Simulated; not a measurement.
# Mg on a Ga site in GaN, part 2 of 4

A defect calculation: Mg on a Ga site in GaN, supercell of 16 sites, in the charges 0, -1.

DFT PBE, scalar-relativistic, plane waves, PAW. The steps go on from the part before.

## Step 6: Dielectric tensors of the host

The input, input.yaml:

```yaml
crystal:
  lattice:
    - [0.0, 2.2742384961, 2.2742384961]
    - [2.2742384961, 0.0, 2.2742384961]
    - [2.2742384961, 2.2742384961, 0.0]
  atoms:
    - { symbol: Ga, position: [0.0, 0.0, 0.0] }
    - { symbol: "N", position: [0.25, 0.25, 0.25] }
basis:
  ecutwfc: 420
kpoints:
  mp_grid: { grid: [8, 8, 8] }
hamiltonian:
  xc: pbe
scf:
  occupations: { method: fixed }
output: {}
phonons:
  method: dfpt
  dielectric: true
  rigid_motions: translations
```

Run with:

```
$ dft run input.yaml --threads 4 --pin off --max-ram 8192MiB --backend cpu --events-out ev --progress --plain --runs-dir out
```

Output:

```text
Warning: RAYON_NUM_THREADS=4 ignored (pool sized by the plan → 4); use --threads N
Engine: dft, aarch64-unknown-linux-gnu
Pseudopotentials: kind: paw
Pseudopotential: Ga, paw, valence charge 13, recommended cutoff 420 eV (normal), Ga.paw
Pseudopotential: N, paw, valence charge 5, recommended cutoff 420 eV (normal), N.paw
Functional definition: PBE
  parameter kappa = 0.804
  parameter beta = 0.06672455060314922
  exchange = pbe_x(kappa = kappa, mu = beta*pi^2/3)
  correlation = pbe_c(beta = beta)
Crystal: 2 atoms, lattice volume = 23.525 Å³
Basis set: ecut = 420 eV, 459 PW (Γ), exchange–correlation on 48×48×48 points (8 copies of the dense FFT grid, shifted against one another)
Bands: 13, of which v1, the nominal top of the filled ones, is band 9 counted from 1 (8 counted from 0)
Symmetry: 24 space group operations
k-points: 95 of 512 (irreducible under 4 space group operations, time reversal used)
Non-local potential: Ga, projectors of the file, l = 0: 2, l = 1: 2, l = 2: 3, l = 3: 1
Non-local potential: N, projectors of the file, l = 0: 2, l = 1: 2, l = 2: 1
PAW form: soft (Blöchl's): semilocal exchange-correlation on the pseudo side does not see the compensation charge
PAW one-centre angular grid: Ga, 590 points (default); XC on 64 Gauss nodes
PAW one-centre angular grid: N, 110 points (default); XC on 64 Gauss nodes
Initial density: superposition of atomic densities (neutral atoms: chi_scale 0, normalization atom), corrected by the library's trained network
Initial wavefunctions: pseudopotential atomic-orbital guess
Functional: x = pbe(κ = 0.804, μ = 0.2195149727645171), c = pbe(β = 0.06672455060314922)
SCF iter   1: F=—  HF=-4167.907099 eV  |F-HF|=—  |Δ(HF+E_count)|=         —  Δρ=6.45e-4  dr2=4.31e-5  ethr=1.77e-3  ⟨swp⟩=4.3  Hψ=5644  notcnv=0  defer=161
preconditioner: auto → none  [insulator: Δε(μ)=1.537 eV  Ē_g=18.544 eV  n_scr=8 (ndim 8)  ℏωp=32.5 eV  f_vac=0.002  ε∞_Penn≈4.1]
SCF iter   2: F=—  HF=-4167.907371 eV  |F-HF|=—  |Δ(HF+E_count)|=   2.72e-4  Δρ=3.49e-4  dr2=9.24e-6  ethr=2.40e-7  ⟨swp⟩=2.6  Hψ=3098  notcnv=0  defer=188
SCF iter   3: F=—  HF=-4167.907407 eV  |F-HF|=—  |Δ(HF+E_count)|=   3.63e-5  Δρ=1.59e-4  dr2=2.13e-6  ethr=5.13e-8  ⟨swp⟩=2.0  Hψ=2006  notcnv=0  defer=48
SCF iter   4: F=—  HF=-4167.907418 eV  |F-HF|=—  |Δ(HF+E_count)|=   1.07e-5  Δρ=5.53e-5  dr2=5.20e-7  ethr=1.18e-8  ⟨swp⟩=2.0  Hψ=2090  notcnv=0
SCF iter   5: F=—  HF=-4167.907418 eV  |F-HF|=—  |Δ(HF+E_count)|=   2.16e-7  Δρ=1.03e-5  dr2=1.76e-8  ethr=2.89e-9  ⟨swp⟩=2.0  Hψ=1555  notcnv=0
SCF iter   6: F=—  HF=-4167.907418 eV  |F-HF|=—  |Δ(HF+E_count)|=   5.07e-9  Δρ=6.25e-6  dr2=4.28e-9  ethr=9.76e-11  ⟨swp⟩=2.0  Hψ=2090  notcnv=0
SCF iter   7: F=—  HF=-4167.907418 eV  |F-HF|=—  |Δ(HF+E_count)|=   1.29e-9  Δρ=1.14e-6  dr2=1.22e-10  ethr=2.38e-11  ⟨swp⟩=2.1  Hψ=1922  notcnv=0
SCF iter   8: F=-4167.907418 eV  HF=-4167.907418 eV  |F-HF|=9.09e-13  |Δ(HF+E_count)|=  2.91e-11  Δρ=9.14e-8  dr2=9.21e-13  ethr=1.00e-12  ⟨swp⟩=6.9  Hψ=6469  notcnv=0
SCF 1 converged in 8 iterations: F = -4167.907418 eV  dr2 = 9.21e-13
DFPT response loops at Γ: preconditioner auto → none (the input reference at scf.mixing.eps_inf says where Resta's filter doesn't serve); β = 0.50; Broyden in place of MSR1
── the response to a field inside a basis, on 8×8×8 k-points: an SCF that follows is theirs, and a resumed run solves both again ──
Bands: 10, of which v1, the nominal top of the filled ones, is band 9 counted from 1 (8 counted from 0)
k-points: 60 of 512 (irreducible under 6 space group operations, time reversal used)
[... 2 lines left out ...]
Eigensolver: Dense (60 Hₖ)
[... 5 lines left out ...]
SCF 1 converged in 4 iterations: F = -4167.910943 eV  dr2 = 8.53e-8
DFPT response loops at Γ: mixed as the last ones told, above
WARN: field response: ε∞ stands inside a basis, on 8×8×8 points; the force constants stand on the 8×8×8 k-mesh, whose period is 11.15 times the interband length at k = (0.0000, 0.0000, 0.0000), direct gap 1.541 eV, under 14: take them and everything formed from them as unconverged, and compare with a denser kpoints.mp_grid
SCF converged after 8 iterations
Free energy (F): -4167.907418 eV
Harris-Foulkes:  -4167.907418 eV  (|F-HF|=9.09e-13)
Internal energy: -4167.907418 eV  (E = F + TS)
E sigma→0 (E₀):  -4167.907418 eV
Fermi energy:    9.238930 eV
--- Per-component energies (eV) ---
  E_band       = -12.258539
  E_kinetic    = 246.004823
  E_local      = -1971.451075  (includes V_loc(G=0)·N_el)
  E_nonlocal   = 474.230562
  E_hartree    = 904.995301
  E_xc         = -128.405092
  E_vxc        = -133.610696  (∫ρ·V_xc dr)
  E_paw        = -2120.322212  (= ΣΔE_a)
  E_vpaw       = -437.422790  (= ΣTr[D̂ρ^β])
  E_aug_tail   = 0.000031  (compensation charges beyond the density's cutoff)
  E_ewald      = -1572.959757
  E_smearing   = -0.000000  (= −TS)
  E_closure    = -0.000000  (closes the sum)
  Σ components = -4167.907418   (vs F -4167.907418, Δ=0.00e0)
--- Band table (eV; the first three rows and the last of 95) ---
  k-point 0: bands = ["-6.4628", "-4.2271", "-4.2271", "-4.2271", "-3.9367", "-3.9367", "9.2389", "9.2389", "9.2389", "10.7795", "19.3769", "19.3769", "19.3769"]
  k-point 1: bands = ["-6.3068", "-4.2083", "-4.2083", "-4.1581", "-3.9381", "-3.9381", "7.7042", "9.0826", "9.0826", "11.9524", "18.6721", "19.6058", "19.6058"]
  k-point 2: bands = ["-5.9700", "-4.1715", "-4.1715", "-3.9321", "-3.9321", "-3.8436", "5.4320", "8.7359", "8.7359", "13.1280", "17.8630", "19.8257", "19.8257"]
  k-point 94: bands = ["-5.5210", "-4.0888", "-4.0691", "-3.9283", "-3.9258", "-1.9810", "3.6452", "5.6658", "5.7349", "15.4030", "17.3479", "19.2878", "20.2327"]
--- Phonons (Γ-DFPT): 2 representative perturbations + reference, on 95 of 512 k-points (Σ response iterations 6) ---
  k mesh reduced under 4 symmetry operations, with k and −k counted as one. Each operation leaves every solved perturbation unchanged. A smaller set is not considered because the run solves the response to a homogeneous field
  ASR residual: 1.498e-5 → 0.000e0 eV/Å²; symmetrization residual: 2.267e-6 eV/Å²
  ASR residual per site (eV/Å²): 1.50e-5 1.39e-5
  Γ frequencies (cm⁻¹): 0.00 0.00 0.00 516.47 516.47 516.47
  ε∞ (high-frequency dielectric tensor):
        6.147653    -0.000000     0.000000
       -0.000000     6.147653     0.000000
        0.000000     0.000000     6.147653
  ε⁰ (static dielectric tensor: ions relaxed, cell fixed):
       10.998684    -0.000000     0.000000
       -0.000000    10.998684     0.000000
        0.000000     0.000000    10.998684
  ε⁰ − ε∞ (ionic part):
        4.851031     0.000000     0.000000
        0.000000     4.851031     0.000000
        0.000000     0.000000     4.851031
  softest optical mode at Γ: 516.47 cm⁻¹; the repairs (sum rule, projections) moved no ω² at Γ by more than (0.73 cm⁻¹)²
  Born effective charges Z* (e; rows j = field, columns β = displacement):
    site 0:
         2.68624   -0.00000    0.00000
         0.00000    2.68624    0.00000
        -0.00000    0.00000    2.68624
    site 1:
        -2.68624    0.00000   -0.00000
        -0.00000   -2.68624   -0.00000
         0.00000   -0.00000   -2.68624
  Z* charge neutrality: 8.250e-4 e pre-enforcement
  solved inside a basis spanned on kpoints, on 8×8×8 k-points, its susceptibility summed on 12×12×12: ε∞ is read to err by 2.5e-2, Z* by 1.8e-2 e (field_mesh: kpoints solves on kpoints); Z* is corrected for what the basis lacks
  optical modes at Γ without the LO–TO term, one row a degenerate level:
      ω (cm⁻¹)  modes    IR ((D/Å)²/amu)
        516.47      3            42.8186
  optical modes at Γ + LO–TO along q̂ = [1.0000, 0.0000, 0.0000]:
      ω (cm⁻¹)  modes    IR ((D/Å)²/amu)
        516.47      2            28.5457
        690.82      1            14.2729
  optical modes at Γ + LO–TO along q̂ = [0.0000, 1.0000, 0.0000]:
      ω (cm⁻¹)  modes    IR ((D/Å)²/amu)
        516.47      2            28.5457
        690.82      1            14.2729
  optical modes at Γ + LO–TO along q̂ = [0.0000, 0.0000, 1.0000]:
      ω (cm⁻¹)  modes    IR ((D/Å)²/amu)
        516.47      2            28.5457
        690.82      1            14.2729
```

It took 10 s on 4 threads of Arm Neoverse V1, shared host; peak memory 0.44 GiB.

The static tensor (mean 11.00) goes into the defect inputs, where it screens the image charges.

## Step 7: Reference: the perfect crystal in the supercell

The input, input.yaml:

```yaml
crystal:
  lattice:
    - [0.0, 4.5484769922, -4.5484769922]
    - [4.5484769922, 4.5484769922, 0.0]
    - [4.5484769922, 0.0, -4.5484769922]
  atoms:
    - { symbol: Ga, position: [0.5, 0.5, 0.0] }
    - { symbol: Ga, position: [0.5, 0.0, 0.0] }
    - { symbol: Ga, position: [1.0, 0.5, 0.0] }
    - { symbol: Ga, position: [1.0, 0.0, 0.0] }
    - { symbol: Ga, position: [0.5, 0.5, 0.5] }
    - { symbol: Ga, position: [0.5, 0.0, 0.5] }
    - { symbol: Ga, position: [1.0, 0.5, 0.5] }
    - { symbol: Ga, position: [1.0, 0.0, 0.5] }
    - { symbol: "N", position: [0.375, 0.375, 0.375] }
    - { symbol: "N", position: [0.375, 0.875, 0.375] }
    - { symbol: "N", position: [0.875, 0.375, 0.375] }
    - { symbol: "N", position: [0.875, 0.875, 0.375] }
    - { symbol: "N", position: [0.375, 0.375, 0.875] }
    - { symbol: "N", position: [0.375, 0.875, 0.875] }
    - { symbol: "N", position: [0.875, 0.375, 0.875] }
    - { symbol: "N", position: [0.875, 0.875, 0.875] }
basis:
  ecutwfc: 420
  xc_grid: 2
kpoints:
  mp_grid: { grid: [3, 3, 3], shift: [0.0, 0.0, 0.0] }
hamiltonian:
  xc: pbe
scf:
  occupations: { method: gaussian, width: 0.01 }
output:
  forces: true
  stress: true
  eigenvalues: true
  write_density: true
  write_potential: true
  elf: true
  volumetric_format: npy
```

Run with:

```
$ dft run input.yaml --threads 4 --pin off --max-ram 8192MiB --backend cpu --events-out ev --progress --plain --runs-dir out
```

Output:

```text
Warning: RAYON_NUM_THREADS=4 ignored (pool sized by the plan → 4); use --threads N
[... 9 set-up lines as earlier in the session ...]
Crystal: 16 atoms, lattice volume = 188.204 Å³
Basis set: ecut = 420 eV, 3695 PW (Γ), exchange–correlation on 90×90×90 points (8 copies of the dense FFT grid, shifted against one another)
Bands: 88, of which v1, the nominal top of the filled ones, is band 72 counted from 1 (71 counted from 0)
Symmetry: 192 space group operations
Space group: F-43m (ITA 216), of the structure as read, at distance tolerance 5.7e-5 Å
k-points: 4 of 27 (time reversal used)
[... 8 set-up lines as earlier in the session ...]
SCF iter   1: F=—  HF=-33343.223799 eV  |F-HF|=—  |Δ(HF+E_count)|=         —  Δρ=5.81e-4  dr2=1.49e-4  ethr=1.77e-3  ⟨swp⟩=6.2  Hψ=1207  notcnv=0  defer=6
preconditioner: auto → Resta (q_TF=auto, 2.609 Å⁻¹)  ε∞=5.0  [insulator: Δε(μ)=1.537 eV  Ē_g=16.320 eV  σ=0.010 eV  W_gap=1.00  n_scr=58 (ndim 8)  ℏωp=32.5 eV  f_vac=0.002  D(μ)=0.00/eV (n_scr^D=0)  ε∞_Penn≈5.0]
SCF iter   2: F=—  HF=-33343.225239 eV  |F-HF|=—  |Δ(HF+E_count)|=   1.44e-3  Δρ=3.61e-4  dr2=8.76e-5  ethr=1.04e-7  ⟨swp⟩=3.0  Hψ=978  notcnv=0  defer=31
SCF iter   3: F=—  HF=-33343.225627 eV  |F-HF|=—  |Δ(HF+E_count)|=   3.88e-4  Δρ=1.83e-4  dr2=2.38e-5  ethr=6.08e-8  ⟨swp⟩=2.0  Hψ=565  notcnv=0  defer=31
SCF iter   4: F=—  HF=-33343.225769 eV  |F-HF|=—  |Δ(HF+E_count)|=   1.42e-4  Δρ=4.98e-5  dr2=2.74e-6  ethr=1.65e-8  ⟨swp⟩=2.0  Hψ=608  notcnv=0  defer=31
SCF iter   5: F=—  HF=-33343.225773 eV  |F-HF|=—  |Δ(HF+E_count)|=   3.68e-6  Δρ=1.93e-5  dr2=7.40e-7  ethr=1.90e-9  ⟨swp⟩=2.0  Hψ=608  notcnv=0  defer=31
SCF iter   6: F=-33343.225773 eV  HF=-33343.225773 eV  |F-HF|=6.55e-8  |Δ(HF+E_count)|=   1.01e-9  Δρ=5.17e-6  dr2=5.24e-8  ethr=6.94e-11  ⟨swp⟩=11.0  Hψ=2310  notcnv=0
SCF 1 converged in 6 iterations: F = -33343.225773 eV  dr2 = 5.24e-8
SCF converged after 6 iterations
Free energy (F): -33343.225773 eV
Harris-Foulkes:  -33343.225773 eV  (|F-HF|=6.55e-8)
Internal energy: -33343.225773 eV  (E = F + TS)
E sigma→0 (E₀):  -33343.225773 eV
Fermi energy:    10.012880 eV
--- Per-component energies (eV) ---
  E_band       = -97.829696
  E_kinetic    = 1968.217214
  E_local      = -15771.992748  (includes V_loc(G=0)·N_el)
  E_nonlocal   = 3793.914436
  E_hartree    = 7240.290641
  E_xc         = -1027.186352
  E_vxc        = -1068.822954  (∫ρ·V_xc dr)
  E_paw        = -16962.791153  (= ΣΔE_a)
  E_vpaw       = -3499.732708  (= ΣTr[D̂ρ^β])
  E_aug_tail   = 0.000248  (compensation charges beyond the density's cutoff)
  E_ewald      = -12583.678060
  E_smearing   = -0.000000  (= −TS)
  E_closure    = -0.000000  (closes the sum)
  Σ components = -33343.225773   (vs F -33343.225773, Δ=0.00e0)
--- Forces (eV/Å), atoms counted from 1 ---
  atom   1  Ga    -0.00000000    -0.00000000     0.00000000
  atom   2  Ga    -0.00000000     0.00000000     0.00000000
  atom   3  Ga    -0.00000000    -0.00000000     0.00000000
  atom   4  Ga    -0.00000000    -0.00000000    -0.00000000
  atom   5  Ga    -0.00000000     0.00000000    -0.00000000
  atom   6  Ga    -0.00000000     0.00000000     0.00000000
  atom   7  Ga    -0.00000000    -0.00000000     0.00000000
  atom   8  Ga    -0.00000000    -0.00000000    -0.00000000
  atom   9  N      0.00000000    -0.00000000    -0.00000000
  atom  10  N      0.00000000    -0.00000000    -0.00000000
  atom  11  N      0.00000000     0.00000000    -0.00000000
  atom  12  N      0.00000000     0.00000000    -0.00000000
  atom  13  N      0.00000000    -0.00000000    -0.00000000
  atom  14  N      0.00000000    -0.00000000     0.00000000
  atom  15  N      0.00000000     0.00000000    -0.00000000
  atom  16  N      0.00000000     0.00000000    -0.00000000
  max |Σ_I F_I| component: 2.58e-16 eV/Å
--- Stress (GPa, compression-positive) ---
       -0.051080       0.000000       0.000000
       -0.000000      -0.051080      -0.000000
       -0.000000      -0.000000      -0.051080
  P = ⅓ Tr σ = -0.0511 GPa (-0.511 kbar)
--- Band table (eV) ---
[... 4 lines left out ...]
```

Wall time 2.6 s (4 threads of Arm Neoverse V1, shared host); peak memory 0.58 GiB.

Density in a lattice plane of the grid's cell (edges 6.43 and 6.43 Å, at 0.000 of the third edge), which holds Ga.

Values in e/Å³, 12 rows by 12 columns:
```
 4.26  3.30  0.59  0.68  0.69  0.62  4.27  3.37  0.57  0.68  0.69  0.63
 0.35  0.39  0.35  0.68  1.20  0.69  0.36  0.39  0.34  0.68  1.17  0.69
 0.27  0.11  0.11  0.27  0.69  0.68  0.27  0.11  0.11  0.27  0.68  0.68
 0.31  0.11  0.06  0.11  0.34  0.57  0.32  0.11  0.06  0.11  0.34  0.57
 3.88  0.41  0.11  0.11  0.36  3.45  3.94  0.40  0.11  0.11  0.39  3.37
47.44  4.27  0.35  0.27  0.33  3.94 42.91  3.94  0.32  0.27  0.36  4.27
 3.88  3.37  0.59  0.68  0.69  0.61  3.94  3.45  0.57  0.68  0.69  0.62
 0.31  0.36  0.34  0.69  1.23  0.69  0.33  0.36  0.34  0.69  1.20  0.69
 0.27  0.11  0.11  0.27  0.69  0.68  0.27  0.11  0.11  0.27  0.68  0.68
 0.35  0.11  0.06  0.11  0.34  0.59  0.35  0.11  0.06  0.11  0.35  0.59
 4.26  0.41  0.11  0.11  0.36  3.37  4.27  0.41  0.11  0.11  0.39  3.30
52.78  4.26  0.35  0.27  0.31  3.88 47.44  3.88  0.31  0.27  0.35  4.26
```
Columns run along the first of these edges and rows up along the second, over one cell in 12 and 12 even steps from the bottom left corner. Atoms in the plane (fractional): Ga at (0.50, 0.00), Ga at (0.00, 0.00), Ga at (0.50, 0.50), Ga at (0.00, 0.50).

ELF in the same plane.

Values, 12 rows by 12 columns:
```
0.09 0.10 0.32 0.75 0.75 0.32 0.10 0.10 0.30 0.75 0.74 0.32
0.28 0.21 0.29 0.75 0.77 0.74 0.30 0.21 0.27 0.75 0.77 0.74
0.49 0.14 0.15 0.48 0.75 0.75 0.48 0.14 0.14 0.49 0.75 0.75
0.26 0.14 0.04 0.14 0.27 0.30 0.26 0.14 0.04 0.14 0.27 0.30
0.10 0.20 0.14 0.14 0.21 0.10 0.10 0.21 0.14 0.14 0.21 0.10
0.27 0.10 0.28 0.48 0.28 0.10 0.17 0.10 0.26 0.48 0.30 0.10
0.10 0.10 0.32 0.75 0.75 0.33 0.10 0.10 0.30 0.75 0.74 0.32
0.26 0.21 0.29 0.75 0.77 0.75 0.28 0.21 0.27 0.75 0.77 0.75
0.49 0.14 0.14 0.48 0.75 0.75 0.48 0.14 0.14 0.48 0.75 0.75
0.28 0.14 0.04 0.14 0.29 0.32 0.28 0.14 0.04 0.15 0.29 0.32
0.09 0.20 0.14 0.14 0.21 0.10 0.10 0.20 0.14 0.14 0.21 0.10
0.47 0.09 0.28 0.49 0.26 0.10 0.27 0.10 0.26 0.49 0.28 0.09
```
Columns run along the first of these edges and rows up along the second, over one cell in 12 and 12 even steps from the bottom left corner. Atoms in the plane (fractional): Ga at (0.50, 0.00), Ga at (0.00, 0.00), Ga at (0.50, 0.50), Ga at (0.00, 0.50).

Both are smooth fields of the valence electrons: close to the nuclei they are not physical.

Maxima of ELF outside the ion cores: 0.85 on the N–Ga line, 0.7 Å from N; 0.85 in the shell around N, 0.6 Å from N.

The supercell's rows, in vectors of the relaxed cell: 0 -2 2; 0 0 2; -2 0 2.

## Step 8: The defect cell

The atom at (0.500, 0.500, 0.000) of the supercell is replaced. A small random displacement (spread 0.06 Å) lets the symmetry of the site break. Its neighbours are 4 N at 1.97 Å.

## Step 9: Charge state 0

The input, input.yaml:

```yaml
crystal:
  lattice:
    - [0.0, 4.5484769922, -4.5484769922]
    - [4.5484769922, 4.5484769922, 0.0]
    - [4.5484769922, 0.0, -4.5484769922]
  atoms:
    - { symbol: Mg, position: [0.4759030465, 0.508067384, 0.0063896237], spin: 0.2 }
    - { symbol: Ga, position: [0.5, 0.0, 0.0] }
    - { symbol: Ga, position: [1.0, 0.5, 0.0] }
    - { symbol: Ga, position: [1.0, 0.0, 0.0] }
    - { symbol: Ga, position: [0.5, 0.5, 0.5] }
    - { symbol: Ga, position: [0.5, 0.0, 0.5] }
    - { symbol: Ga, position: [1.0, 0.5, 0.5] }
    - { symbol: Ga, position: [1.0, 0.0, 0.5] }
    - { symbol: "N", position: [0.3657869082, 0.3752242473, 0.381015017], spin: 0.2 }
    - { symbol: "N", position: [0.375, 0.875, 0.375] }
    - { symbol: "N", position: [0.875, 0.375, 0.375] }
    - { symbol: "N", position: [0.875, 0.875, 0.375] }
    - { symbol: "N", position: [0.401307266, 0.3586276133, 0.8689375941], spin: 0.2 }
    - { symbol: "N", position: [0.3794957497, 0.8689182996, 0.8811493328], spin: 0.2 }
    - { symbol: "N", position: [0.8489994333, 0.3931145478, 0.8947682784], spin: 0.2 }
    - { symbol: "N", position: [0.875, 0.875, 0.875] }
  host:
    lattice:
      - [0.0, 2.2742384961, 2.2742384961]
      - [2.2742384961, 0.0, 2.2742384961]
      - [2.2742384961, 2.2742384961, 0.0]
    atoms:
      - { symbol: Ga, position: [0.0, 0.0, 0.0] }
      - { symbol: "N", position: [0.25, 0.25, 0.25] }
basis:
  ecutwfc: 420
  xc_grid: 2
kpoints:
  mp_grid: { grid: [3, 3, 3], shift: [0.0, 0.0, 0.0] }
hamiltonian:
  xc: pbe
scf:
  occupations: { method: gaussian, width: 0.01 }
output:
  forces: true
  stress: false
  eigenvalues: true
  populations: true
  charged_corrections:
    defect_position: [0.5, 0.5, 0.0]
    epsilon: [[10.9987, 0.0, 0.0], [0.0, 10.9987, 0.0], [0.0, 0.0, 10.9987]]
  write_density: true
  write_potential: true
  elf: true
  volumetric_format: npy
magnetization:
  spin_polarized: true
relax:
  adjacent_minimum: "off"
  f_tol: 0.025
  max_steps: 45
```

Run with:

```
$ dft run input.yaml --threads 4 --pin off --max-ram 8192MiB --backend cpu --events-out ev --progress --plain --runs-dir out
```

Output (excerpt; [...] marks lines left out):

```text
Warning: RAYON_NUM_THREADS=4 ignored (pool sized by the plan → 4); use --threads N
[...]
[... 1 set-up line as earlier in the session ...]
Pseudopotential: Mg, paw, valence charge 10, recommended cutoff 420 eV (normal), Mg.paw
[... 3 set-up lines as earlier in the session ...]
[...]
Crystal: 16 atoms, lattice volume = 188.204 Å³
[...]
spin=Collinear: Kerker preconditioning applied to the charge; magnetization (m = ρ↑ − ρ↓) channel mixes plain (no charge-response kernel on spin).
[...]
SCF iter   3: F=-31482.873315 eV  HF=-31482.873315 eV  |F-HF|=2.52e-9  |Δ(HF+E_count)|=   5.77e-9  Δρ=2.26e-6 (↑1.50e-6 ↓2.26e-6)  dr2=1.93e-8  dr2_m=3.16e-9  M=0.778 μB ∫|m|=0.868 μB  β_m=0.71  ethr=5.37e-11  ⟨swp⟩=5.1  Hψ=13026  notcnv=0
[...]
```

(Part 2 of 4 ends here.)
